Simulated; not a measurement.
# SiN3H7: a spread of methods and bases

How do the results and run time of SiN3H7 respond when the settings are drawn wide?

Computed with an electronic-structure code, Gaussian basis. Level: the settings change from run to run.

**1. The molecule**

The geometry comes from an earlier relaxation with PBE0-D4 in a triple-zeta def2 set; it is a stationary point, not always the lowest conformer.

11 atoms, charge 0, spin multiplicity 1.

Atoms are counted from 1 here; the program's logs count them from 0.

Bond lengths: N1–Si2 1.711 Å, N1–H5 1.006 Å, N1–H6 1.006 Å, Si2–N3 1.716 Å, Si2–N4 1.716 Å, Si2–H7 1.491 Å, N3–H8 1.006 Å, N3–H9 1.007 Å, N4–H10 1.006 Å, N4–H11 1.007 Å. Angles: Si2–N1–H5 120.0°, Si2–N1–H6 120.0°, H5–N1–H6 112.1°, N1–Si2–N3 104.0°, N1–Si2–N4 104.0°, N1–Si2–H7 120.0°, N3–Si2–N4 123.1°, N3–Si2–H7 103.6°, N4–Si2–H7 103.6°, Si2–N3–H8 120.2°, Si2–N3–H9 121.2°, H8–N3–H9 111.5°, Si2–N4–H10 120.2°, Si2–N4–H11 121.2°, H10–N4–H11 111.5°.

Geometry (Å):

```mol
H7N3Si
  3D, bonds by distance, orders not assigned

 11 10  0  0  0  0  0  0  0  0999 V2000
   -1.2242    0.9887   -0.0771 N   0  0
    0.3124    0.2377   -0.0356 Si  0  0
    0.4197   -0.3978    1.5545 N   0  0
    0.3304   -0.7465   -1.4408 N   0  0
   -1.5915    1.3355   -0.9472 H   0  0
   -1.5421    1.5283    0.7103 H   0  0
    1.5490    1.0600   -0.1682 H   0  0
    1.3183   -0.6132    1.9534 H   0  0
   -0.3031   -0.9908    1.9295 H   0  0
    1.2054   -1.0538   -1.8318 H   0  0
   -0.4091   -1.4050   -1.6262 H   0  0
  1  2  8  0
  2  3  8  0
  2  4  8  0
  1  5  8  0
  1  6  8  0
  2  7  8  0
  3  8  8  0
  3  9  8  0
  4 10  8  0
  4 11  8  0
M  END
```

**2. wB97/6-31++G****

File in.yaml:

```yaml
crystal:
  periodic: [false, false, false]
  atoms:
    - {symbol: N, position_ang: [-1.224168, 0.988658, -0.077126]}
    - {symbol: Si, position_ang: [0.312440, 0.237708, -0.035608]}
    - {symbol: N, position_ang: [0.419739, -0.397827, 1.554460]}
    - {symbol: N, position_ang: [0.330375, -0.746539, -1.440829]}
    - {symbol: H, position_ang: [-1.591506, 1.335456, -0.947217]}
    - {symbol: H, position_ang: [-1.542082, 1.528256, 0.710298]}
    - {symbol: H, position_ang: [1.549005, 1.060004, -0.168226]}
    - {symbol: H, position_ang: [1.318297, -0.613193, 1.953351]}
    - {symbol: H, position_ang: [-0.303104, -0.990751, 1.929460]}
    - {symbol: H, position_ang: [1.205368, -1.053793, -1.831846]}
    - {symbol: H, position_ang: [-0.409065, -1.404981, -1.626216]}
basis:
  gaussian: {orbitals: "6-31++G**"}
hamiltonian: {xc: {name: wB97}}
output: {forces: true}
```

Command:

```bash
dft run in.yaml --threads 4 --pin off --events-out ev --progress --plain --max-ram 10444MiB
```

What it wrote:

```text
Functional definition: wB97
  name "wB97"
  cite "Chai & Head-Gordon, J. Chem. Phys. 128, 084106 (2008) doi:10.1063/1.2834918"
  cite "Becke, J. Chem. Phys. 107, 8554 (1997) doi:10.1063/1.475007"
  parameter omega = 0.4/bohr
  parameter cx1 = 1.13116
  parameter cx2 = -2.74915
  parameter cx3 = 12.0900
  parameter cx4 = -5.71642
  parameter css1 = -2.55352
  parameter css2 = 11.8926
  parameter css3 = -26.9452
  parameter css4 = 17.0927
  parameter cos1 = 3.99051
  parameter cos2 = -17.0066
  parameter cos3 = 1.07292
  parameter cos4 = 8.88211
  # The coefficients of nought are those of the uniform gas.
  exchange = spin_sum(e_x_unif_sr(omega)*poly(b97_u_x, 1, cx1, cx2, cx3, cx4)) + exact_x_lr(omega)
  correlation = spin_sum(e_c_pw_same_spin*poly(b97_u_same, 1, css1, css2, css3, css4))
      + integral(e_c_pw_opposite_spin*poly(b97_u_opposite, 1, cos1, cos2, cos3, cos4))
1275 factors; their error is unknown
456 factors; integrals over basis functions are off by at most 1.4e-5 eV
mean field evaluation 1: about -12452.5123 eV, gradient 7.5e1 eV
mean field evaluation 2: about -12455.1527 eV, gradient 6.5e1 eV
mean field evaluation 4: about -12463.3343 eV, gradient 6.8e-1 eV
mean field evaluation 8: about -12463.3010 eV, gradient 3.4e-2 eV
mean field evaluation 16: about -12463.3010 eV, gradient 1.6e-5 eV
mean field -12463.30097784 eV, -458.0178630067 hartree, gradient 1.6e-5 eV, S^2 0.000000; 0 other end points of the search recorded, 0 dependent functions left out
the calculation of the forces begins
reference -12463.30095771 eV, -458.0178622669 hartree; 21, 21 occupied and 101, 101 virtual orbitals, 1275 factors
Total energy: -12463.30095771 eV, -458.0178622669 hartree
Atom 0 at    -1.224168     0.988658    -0.077126 Å, force    -0.248779     0.080340    -0.001958 eV/Å
Atom 1 at     0.312440     0.237708    -0.035608 Å, force     0.385494     0.321544    -0.048451 eV/Å
Atom 2 at     0.419739    -0.397827     1.554460 Å, force     0.011222    -0.113154     0.256336 eV/Å
Atom 3 at     0.330375    -0.746539    -1.440829 Å, force    -0.003186    -0.169190    -0.223823 eV/Å
Atom 4 at    -1.591506     1.335456    -0.947217 Å, force    -0.095899     0.055780    -0.164125 eV/Å
Atom 5 at    -1.542082     1.528256     0.710298 Å, force    -0.086251     0.092570     0.152129 eV/Å
Atom 6 at     1.549005     1.060004    -0.168226 Å, force     0.003671     0.016250    -0.002083 eV/Å
Atom 7 at     1.318297    -0.613193     1.953351 Å, force     0.158354    -0.029289     0.102809 eV/Å
Atom 8 at    -0.303104    -0.990751     1.929460 Å, force    -0.136071    -0.092052     0.091569 eV/Å
Atom 9 at     1.205368    -1.053793    -1.831846 Å, force     0.152146    -0.053017    -0.102310 eV/Å
Atom 10 at    -0.409065    -1.404981    -1.626216 Å, force    -0.140700    -0.109783    -0.060093 eV/Å
Dipole moment:    -0.021279    -0.223277     0.026703 e Å
```

Run time: 3.2 s. Hardware: 4 threads of Arm Neoverse V1, shared host; peak memory 0.25 GiB.

Largest force 0.504 eV/Å, dipole 1.08 D.

**3. wPBEh/def2-mTZVP**

Options: charge -1, multiplicity 2, restricted open-shell orbitals, the search for lower states set to off.

in.yaml, as its differences from that of step 2:

```diff
@@ -15,4 +15,7 @@
 basis:
-  gaussian: {orbitals: "6-31++G**"}
-hamiltonian: {xc: {name: wB97}}
+  gaussian: {orbitals: def2-mTZVP}
+total_charge: -1
+magnetization: {spin_polarized: false, initial_magnetization: 1}
+hamiltonian: {xc: {name: wPBEh}}
+scf: {lower_state_search: off}
 output: {forces: true}
```

Same command.

What it wrote:

```text
Functional definition: wPBEh
  name "wPBEh"
  cite "Heyd, Scuseria & Ernzerhof, J. Chem. Phys. 118, 8207 (2003) doi:10.1063/1.1564060"
  cite "Krukau, Vydrov, Izmaylov & Scuseria, J. Chem. Phys. 125, 224106 (2006) doi:10.1063/1.2404663"
  cite "Heyd & Scuseria, J. Chem. Phys. 120, 7274 (2004) doi:10.1063/1.1668634"
  cite "Ernzerhof & Perdew, J. Chem. Phys. 109, 3313 (1998) doi:10.1063/1.476928"
  cite "Perdew, Burke & Ernzerhof, Phys. Rev. Lett. 77, 3865 (1996) doi:10.1103/PhysRevLett.77.3865"
  parent pbe
  parameter a = 0.25
  parameter omega = 0.11/bohr
  exchange = wpbe_x - a*pbe_x_sr(omega) + a*exact_x_sr(omega)
  correlation = pbe_c
these checks for a lower state are left out or cut short: stability, starts, cluster_reference, orbital_swaps, neighbouring_geometries, increment
899 factors; integrals over basis functions are off by at most 1.1e-3 eV
127 factors; integrals over basis functions are off by at most 2.9e-7 eV
mean field evaluation 1: about -12446.2533 eV, gradient 7.0e1 eV
mean field evaluation 2: about -12446.2514 eV, gradient 7.0e1 eV
mean field evaluation 4: about -12455.3796 eV, gradient 7.1e0 eV
mean field evaluation 8: about -12455.5272 eV, gradient 2.3e-1 eV
mean field evaluation 16: about -12455.5307 eV, gradient 8.9e-4 eV
mean field -12455.53068807 eV, -457.7323101245 hartree, gradient 2.9e-6 eV, S^2 0.750000; 0 other end points of the search recorded, 0 dependent functions left out
the calculation of the forces begins
reference -12455.53074508 eV, -457.7323122197 hartree; 22, 21 occupied and 78, 79 virtual orbitals, 899 factors
Total energy: -12455.53074508 eV, -457.7323122197 hartree
Atom 0 at    -1.224168     0.988658    -0.077126 Å, force    -0.009386    -0.047516     0.005620 eV/Å
Atom 1 at     0.312440     0.237708    -0.035608 Å, force    -0.287978    -0.556476     0.073973 eV/Å
Atom 2 at     0.419739    -0.397827     1.554460 Å, force    -0.061602     0.575510     0.173221 eV/Å
Atom 3 at     0.330375    -0.746539    -1.440829 Å, force    -0.075964     0.520736    -0.297079 eV/Å
Atom 4 at    -1.591506     1.335456    -0.947217 Å, force    -0.248964     0.214896    -0.589152 eV/Å
Atom 5 at    -1.542082     1.528256     0.710298 Å, force    -0.215207     0.345962     0.537707 eV/Å
Atom 6 at     1.549005     1.060004    -0.168226 Å, force     0.148000     0.196819    -0.027421 eV/Å
Atom 7 at     1.318297    -0.613193     1.953351 Å, force     0.693346    -0.296548     0.323751 eV/Å
Atom 8 at    -0.303104    -0.990751     1.929460 Å, force    -0.308538    -0.292149     0.049230 eV/Å
Atom 9 at     1.205368    -1.053793    -1.831846 Å, force     0.675130    -0.367547    -0.287144 eV/Å
Atom 10 at    -0.409065    -1.404981    -1.626216 Å, force    -0.308838    -0.293688     0.037293 eV/Å
Dipole moment:     0.123083     0.132975    -0.019200 e Å
Checks for a lower state left out: stability, starts, cluster_reference, orbital_swaps, neighbouring_geometries, increment
```

It took 1.7 s on 4 threads of Arm Neoverse V1, shared host.

Largest force 0.821 eV/Å.

**4. HSE06/6-31G**

This run has unrestricted orbitals, density fitting with cc-pVTZ-jkfit.

in.yaml, as its differences from that of step 3:

```diff
@@ -15,7 +15,5 @@
 basis:
-  gaussian: {orbitals: def2-mTZVP}
-total_charge: -1
-magnetization: {spin_polarized: false, initial_magnetization: 1}
-hamiltonian: {xc: {name: wPBEh}}
-scf: {lower_state_search: off}
+  gaussian: {orbitals: 6-31G, fitting: {mean_field: cc-pVTZ-jkfit}}
+magnetization: {spin_polarized: true, initial_magnetization: 0}
+hamiltonian: {xc: {name: HSE06}}
 output: {forces: true}
```

Launched as before.

What it wrote:

```text
Functional definition: HSE06
  name "HSE06"
  cite "Heyd, Scuseria & Ernzerhof, J. Chem. Phys. 118, 8207 (2003) doi:10.1063/1.1564060"
  cite "Krukau, Vydrov, Izmaylov & Scuseria, J. Chem. Phys. 125, 224106 (2006) doi:10.1063/1.2404663"
  cite "Heyd & Scuseria, J. Chem. Phys. 120, 7274 (2004) doi:10.1063/1.1668634"
  cite "Ernzerhof & Perdew, J. Chem. Phys. 109, 3313 (1998) doi:10.1063/1.476928"
  cite "Perdew, Burke & Ernzerhof, Phys. Rev. Lett. 77, 3865 (1996) doi:10.1103/PhysRevLett.77.3865"
  parent pbe
  parameter a = 0.25
  parameter omega = 0.11/bohr
  # The whole range is PBE's own exchange, as in plane waves. The composition of these papers is wPBEh.
  exchange = pbe_x - a*pbe_x_sr(omega) + a*exact_x_sr(omega)
  correlation = pbe_c
568 factors; integrals over basis functions are off by at most 2.5e-3 eV
568 factors; integrals over basis functions are off by at most 1.8e-7 eV
mean field evaluation 1: about -12438.0664 eV, gradient 5.9e1 eV
mean field evaluation 2: about -12424.4029 eV, gradient 7.8e1 eV
mean field evaluation 4: about -12451.7133 eV, gradient 1.6e0 eV
mean field evaluation 8: about -12451.7327 eV, gradient 2.9e-3 eV
mean field -12451.73269305 eV, -457.5927363821 hartree, gradient 2.2e-5 eV, S^2 0.000000; 0 other end points of the search recorded, 0 dependent functions left out
the calculation of the forces begins
reference -12451.73272581 eV, -457.5927375861 hartree; 21, 21 occupied and 33, 33 virtual orbitals, 568 factors
Total energy: -12451.73272581 eV, -457.5927375861 hartree
Atom 0 at    -1.224168     0.988658    -0.077126 Å, force    -0.960082     0.995266    -0.087161 eV/Å
Atom 1 at     0.312440     0.237708    -0.035608 Å, force     0.682088     0.779289    -0.110558 eV/Å
Atom 2 at     0.419739    -0.397827     1.554460 Å, force     0.243418    -0.952828     0.982007 eV/Å
Atom 3 at     0.330375    -0.746539    -1.440829 Å, force     0.191857    -1.154745    -0.749534 eV/Å
Atom 4 at    -1.591506     1.335456    -0.947217 Å, force    -0.162511    -0.166597    -0.172996 eV/Å
Atom 5 at    -1.542082     1.528256     0.710298 Å, force    -0.150694    -0.121379     0.215669 eV/Å
Atom 6 at     1.549005     1.060004    -0.168226 Å, force     0.348468     0.122379    -0.024723 eV/Å
Atom 7 at     1.318297    -0.613193     1.953351 Å, force     0.152268     0.186116     0.185294 eV/Å
Atom 8 at    -0.303104    -0.990751     1.929460 Å, force    -0.237863     0.104089     0.140215 eV/Å
Atom 9 at     1.205368    -1.053793    -1.831846 Å, force     0.139713     0.137783    -0.231655 eV/Å
Atom 10 at    -0.409065    -1.404981    -1.626216 Å, force    -0.246662     0.070625    -0.146559 eV/Å
Dipole moment:     0.003060    -0.265571     0.030922 e Å
```

Wall time 1.1 s (4 threads of Arm Neoverse V1, shared host).

Largest force 1.390 eV/Å, dipole 1.28 D, ⟨S²⟩ 0.000.

**5. BLYP/def2-TZVP**

This run has density fitting with cc-pVTZ-jkfit.

in.yaml, as its differences from that of step 4:

```diff
@@ -15,5 +15,3 @@
 basis:
-  gaussian: {orbitals: 6-31G, fitting: {mean_field: cc-pVTZ-jkfit}}
-magnetization: {spin_polarized: true, initial_magnetization: 0}
-hamiltonian: {xc: {name: HSE06}}
-output: {forces: true}
+  gaussian: {orbitals: def2-TZVP, fitting: {mean_field: cc-pVTZ-jkfit}}
+hamiltonian: {xc: {name: BLYP}}
```

Same command.

What it wrote:

```text
Functional definition: BLYP
  name "BLYP"
  cite "Becke, Phys. Rev. A 38, 3098 (1988) doi:10.1103/PhysRevA.38.3098"
  cite "Lee, Yang & Parr, Phys. Rev. B 37, 785 (1988) doi:10.1103/PhysRevB.37.785"
  parameter beta = 0.0042
  parameter a = 0.04918
  parameter b = 0.132
  parameter c = 0.2533
  parameter d = 0.349
  exchange = b88_x(beta = beta)
  correlation = lyp_c(a = a, b = b, c = c, d = d)
568 factors; integrals over basis functions are off by at most 5.0e-1 eV
mean field evaluation 1: about -12437.4253 eV, gradient 1.2e2 eV
mean field evaluation 2: about -12353.4857 eV, gradient 2.1e2 eV
mean field evaluation 4: about -12464.6815 eV, gradient 9.5e0 eV
mean field evaluation 8: about -12464.9089 eV, gradient 3.0e-1 eV
mean field evaluation 16: about -12464.9092 eV, gradient 1.8e-5 eV
mean field -12464.90915668 eV, -458.0769624890 hartree, gradient 1.8e-5 eV, S^2 0.000000; 0 other end points of the search recorded, 0 dependent functions left out
reference -12464.90950097 eV, -458.0769751415 hartree; 21, 21 occupied and 151, 151 virtual orbitals, 568 factors
Total energy: -12464.90950097 eV, -458.0769751415 hartree
```

Wall time 1.1 s (4 threads of Arm Neoverse V1, shared host).

**6. HSE06/6-31G**

Set apart from the defaults: multiplicity 3, restricted open-shell orbitals, atoms shaken by 0.08 Å, D3(BJ) dispersion.

File in.yaml:

```yaml
crystal:
  periodic: [false, false, false]
  atoms:
    - {symbol: N, position_ang: [-1.181235, 0.933309, -0.046272]}
    - {symbol: Si, position_ang: [0.301135, 0.268502, -0.066311]}
    - {symbol: N, position_ang: [0.422218, -0.533507, 1.510668]}
    - {symbol: N, position_ang: [0.248203, -0.698074, -1.326677]}
    - {symbol: H, position_ang: [-1.556119, 1.229012, -0.873333]}
    - {symbol: H, position_ang: [-1.492357, 1.607715, 0.719656]}
    - {symbol: H, position_ang: [1.537859, 0.874515, -0.115125]}
    - {symbol: H, position_ang: [1.390001, -0.737736, 1.961528]}
    - {symbol: H, position_ang: [-0.353987, -0.919377, 1.882491]}
    - {symbol: H, position_ang: [1.168403, -1.105359, -1.833501]}
    - {symbol: H, position_ang: [-0.439915, -1.326789, -1.482742]}
basis:
  gaussian: {orbitals: 6-31G}
magnetization: {spin_polarized: false, initial_magnetization: 2}
hamiltonian: {xc: {name: HSE06}, dispersion: d3bj}
output: {forces: true}
```

Launched as before.

What it wrote:

```text
Functional definition: HSE06
  name "HSE06"
  cite "Heyd, Scuseria & Ernzerhof, J. Chem. Phys. 118, 8207 (2003) doi:10.1063/1.1564060"
  cite "Krukau, Vydrov, Izmaylov & Scuseria, J. Chem. Phys. 125, 224106 (2006) doi:10.1063/1.2404663"
  cite "Heyd & Scuseria, J. Chem. Phys. 120, 7274 (2004) doi:10.1063/1.1668634"
  cite "Ernzerhof & Perdew, J. Chem. Phys. 109, 3313 (1998) doi:10.1063/1.476928"
  cite "Perdew, Burke & Ernzerhof, Phys. Rev. Lett. 77, 3865 (1996) doi:10.1103/PhysRevLett.77.3865"
  parent pbe
  parameter a = 0.25
  parameter omega = 0.11/bohr
  # The whole range is PBE's own exchange, as in plane waves. The composition of these papers is wPBEh.
  exchange = pbe_x - a*pbe_x_sr(omega) + a*exact_x_sr(omega)
  correlation = pbe_c
760 factors; integrals over basis functions are off by at most 2.2e-4 eV
118 factors; integrals over basis functions are off by at most 2.9e-7 eV
mean field evaluation 1: about -12431.3361 eV, gradient 7.4e1 eV
mean field evaluation 2: about -12431.3278 eV, gradient 7.4e1 eV
mean field evaluation 4: about -12435.6209 eV, gradient 4.7e1 eV
mean field evaluation 8: about -12440.1855 eV, gradient 2.5e1 eV
mean field evaluation 16: about -12443.5608 eV, gradient 2.2e-1 eV
mean field evaluation 32: about -12443.4626 eV, gradient 1.4e0 eV
mean field evaluation 64: about -12430.4692 eV, gradient 7.2e1 eV
mean field evaluation 96: about -12442.1428 eV, gradient 2.4e0 eV
mean field -12443.56331522 eV, -457.2925172843 hartree, gradient 1.6e-5 eV, S^2 2.000000; 8 other end points of the search recorded, 0 dependent functions left out
the calculation of the forces begins
reference -12443.56334916 eV, -457.2925185313 hartree; 22, 20 occupied and 32, 34 virtual orbitals, 760 factors
Total energy: -12443.70124066 eV, -457.2975859505 hartree
Atom 0 at    -1.181235     0.933309    -0.046272 Å, force    -3.351403     3.864398     4.068991 eV/Å
Atom 1 at     0.301135     0.268502    -0.066311 Å, force     1.868092     1.325471     3.001021 eV/Å
Atom 2 at     0.422218    -0.533507     1.510668 Å, force     2.787310     1.315727    -1.077608 eV/Å
Atom 3 at     0.248203    -0.698074    -1.326677 Å, force     5.620958    -3.803494    -6.037832 eV/Å
Atom 4 at    -1.556119     1.229012    -0.873333 Å, force    -1.584438     0.843392    -3.141578 eV/Å
Atom 5 at    -1.492357     1.607715     0.719656 Å, force     0.459550    -1.641296    -1.099182 eV/Å
Atom 6 at     1.537859     0.874515    -0.115125 Å, force     2.241586     1.653754    -0.278104 eV/Å
Atom 7 at     1.390001    -0.737736     1.961528 Å, force     2.312758    -0.476240     1.190974 eV/Å
Atom 8 at    -0.353987    -0.919377     1.882491 Å, force    -4.754499    -2.434766     2.526382 eV/Å
Atom 9 at     1.168403    -1.105359    -1.833501 Å, force    -2.598389     1.631239     1.497444 eV/Å
Atom 10 at    -0.439915    -1.326789    -1.482742 Å, force    -3.001526    -2.278184    -0.650508 eV/Å
Dipole moment:    -0.300869     0.072291    -0.379576 e Å
```

Run time: 5 s. Hardware: 4 threads of Arm Neoverse V1, shared host.

Largest force 9.084 eV/Å, dipole 2.35 D.

**7. B2PLYP/6-31G***

This run has unrestricted orbitals.

File in.yaml:

```yaml
crystal:
  periodic: [false, false, false]
  atoms:
    - {symbol: N, position_ang: [-1.224168, 0.988658, -0.077126]}
    - {symbol: Si, position_ang: [0.312440, 0.237708, -0.035608]}
    - {symbol: N, position_ang: [0.419739, -0.397827, 1.554460]}
    - {symbol: N, position_ang: [0.330375, -0.746539, -1.440829]}
    - {symbol: H, position_ang: [-1.591506, 1.335456, -0.947217]}
    - {symbol: H, position_ang: [-1.542082, 1.528256, 0.710298]}
    - {symbol: H, position_ang: [1.549005, 1.060004, -0.168226]}
    - {symbol: H, position_ang: [1.318297, -0.613193, 1.953351]}
    - {symbol: H, position_ang: [-0.303104, -0.990751, 1.929460]}
    - {symbol: H, position_ang: [1.205368, -1.053793, -1.831846]}
    - {symbol: H, position_ang: [-0.409065, -1.404981, -1.626216]}
basis:
  gaussian: {orbitals: "6-31G*"}
magnetization: {spin_polarized: true, initial_magnetization: 0}
hamiltonian: {xc: {name: B2PLYP}}
output: {forces: true}
```

Launched as before.

What it wrote:

```text
Functional definition: B2PLYP
  name "B2PLYP"
  cite "Grimme, J. Chem. Phys. 124, 034108 (2006) doi:10.1063/1.2148954"
  cite "Becke, Phys. Rev. A 38, 3098 (1988) doi:10.1103/PhysRevA.38.3098"
  cite "Lee, Yang & Parr, Phys. Rev. B 37, 785 (1988) doi:10.1103/PhysRevB.37.785"
  parameter a = 0.53
  parameter c = 0.27
  exchange = (1 - a)*b88_x + a*exact_x
  correlation = (1 - c)*lyp_c + c*(mp2_os + mp2_ss)
798 factors; integrals over basis functions are off by at most 8.4e-4 eV
mean field evaluation 1: about -12440.8717 eV, gradient 4.8e1 eV
mean field evaluation 2: about -12440.9057 eV, gradient 4.8e1 eV
mean field evaluation 4: about -12449.5693 eV, gradient 1.5e0 eV
mean field evaluation 8: about -12449.5878 eV, gradient 3.5e-2 eV
mean field evaluation 16: about -12449.5878 eV, gradient 5.1e-6 eV
mean field -12449.58778716 eV, -457.5139125445 hartree, gradient 5.1e-6 eV, S^2 0.000000; 0 other end points of the search recorded, 0 dependent functions left out
8 core orbitals not correlated: weight in the atoms' cores, before any rotation towards them, 1.000 or more for the frozen orbitals, at most 0.000 for the correlated occupied ones
reference -12449.58793126 eV, -457.5139178402 hartree; 13, 13 occupied and 57, 57 virtual orbitals, 798 factors
second order -19.00583417 eV of doubles, -0.00000000 eV of singles
the calculation of the forces begins
Total energy: -12454.71950649 eV, -457.7024997514 hartree
Atom 0 at    -1.224168     0.988658    -0.077126 Å, force    -0.239378    -0.036449     0.011330 eV/Å
Atom 1 at     0.312440     0.237708    -0.035608 Å, force     0.300691     0.275037    -0.040443 eV/Å
Atom 2 at     0.419739    -0.397827     1.554460 Å, force    -0.003863     0.036277     0.275606 eV/Å
Atom 3 at     0.330375    -0.746539    -1.440829 Å, force    -0.020446    -0.028085    -0.276004 eV/Å
Atom 4 at    -1.591506     1.335456    -0.947217 Å, force    -0.070227     0.069749    -0.167301 eV/Å
Atom 5 at    -1.542082     1.528256     0.710298 Å, force    -0.060524     0.106725     0.150506 eV/Å
Atom 6 at     1.549005     1.060004    -0.168226 Å, force     0.010784    -0.065105     0.007172 eV/Å
Atom 7 at     1.318297    -0.613193     1.953351 Å, force     0.185955    -0.045336     0.080457 eV/Å
Atom 8 at    -0.303104    -0.990751     1.929460 Å, force    -0.140627    -0.119098     0.065196 eV/Å
Atom 9 at     1.205368    -1.053793    -1.831846 Å, force     0.181146    -0.063701    -0.078526 eV/Å
Atom 10 at    -0.409065    -1.404981    -1.626216 Å, force    -0.143510    -0.130013    -0.027991 eV/Å
Dipole moment:    -0.061591    -0.256796     0.031811 e Å
```

Wall time 3.6 s (4 threads of Arm Neoverse V1, shared host).

Largest force 0.410 eV/Å, dipole 1.28 D, ⟨S²⟩ 0.000.

(Continued in part 2 of 2.)
